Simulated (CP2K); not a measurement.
The system is HfB.

```xyz
2
Lattice="3.2668 0.0000 0.0000 1.6334 2.8292 0.0000 1.6334 0.9431 2.6674" Properties=species:S:1:pos:R:3 pbc="T T T"
Hf    3.2668    1.8861    1.3337
B     0.0000    0.0000    0.0000
```

Program: CP2K 2026.2. Alike in all runs: task band structure; no spin polarisation; cell as given; k mesh 10 × 10 × 10.

Question: Order these runs on this cell by their pressure, lowest first.
A. level PBEsol; potentials or basis POTENTIAL_UZH Hf GTH-PBE-q12, B GTH-PBE-q3; TZVP-MOLOPT-PBE-GTH basis; smearing fermi-dirac 0.0259 eV; NGRIDS 5; points a segment of the path (NPOINTS) 8; bands added on the path 4
B. level PBE; potentials or basis POTENTIAL_UZH Hf GTH-PBE-q12, B GTH-PBE-q3; TZVP-MOLOPT-PBE-GTH basis; smearing fermi-dirac 0.05 eV; NGRIDS 5; points a segment of the path (NPOINTS) 6; bands added on the path 6
C. level LDA; potentials or basis GTH_POTENTIALS Hf GTH-PADE-q12, B GTH-PADE-q3; TZVP-MOLOPT-PBE-GTH basis; smearing fermi-dirac 0.01 eV; NGRIDS 4; points a segment of the path (NPOINTS) 6; bands added on the path 4

Answer: C (-54.1 GPa), A (24.7 GPa), B (29.3 GPa).

Caveats: the basis of atomic orbitals isn't converged, which shifts pressures, moduli and gaps; the pressure on the cell as given is tens of GPa (some runs); so large a pressure means that the cell lies far from this level's equilibrium, or that cutoff or potentials fall short (some runs); the potentials were made for another functional, which shifts forces and pressure (some runs); the run breaks the cell's symmetry a little (some runs).

Wall time of the runs with 2 atoms in the input: PBE band structure, 75 s; PBEsol band structure, 78 s; LDA band structure, 78 s. They ran on one thread of Arm Neoverse V2. Launch command: `OMP_NUM_THREADS=1 cp2k.psmp -i hfb_bands.inp -o hfb_bands.out`. The times give a sense of scale, and aren't a controlled comparison. The hosts were shared with other jobs.
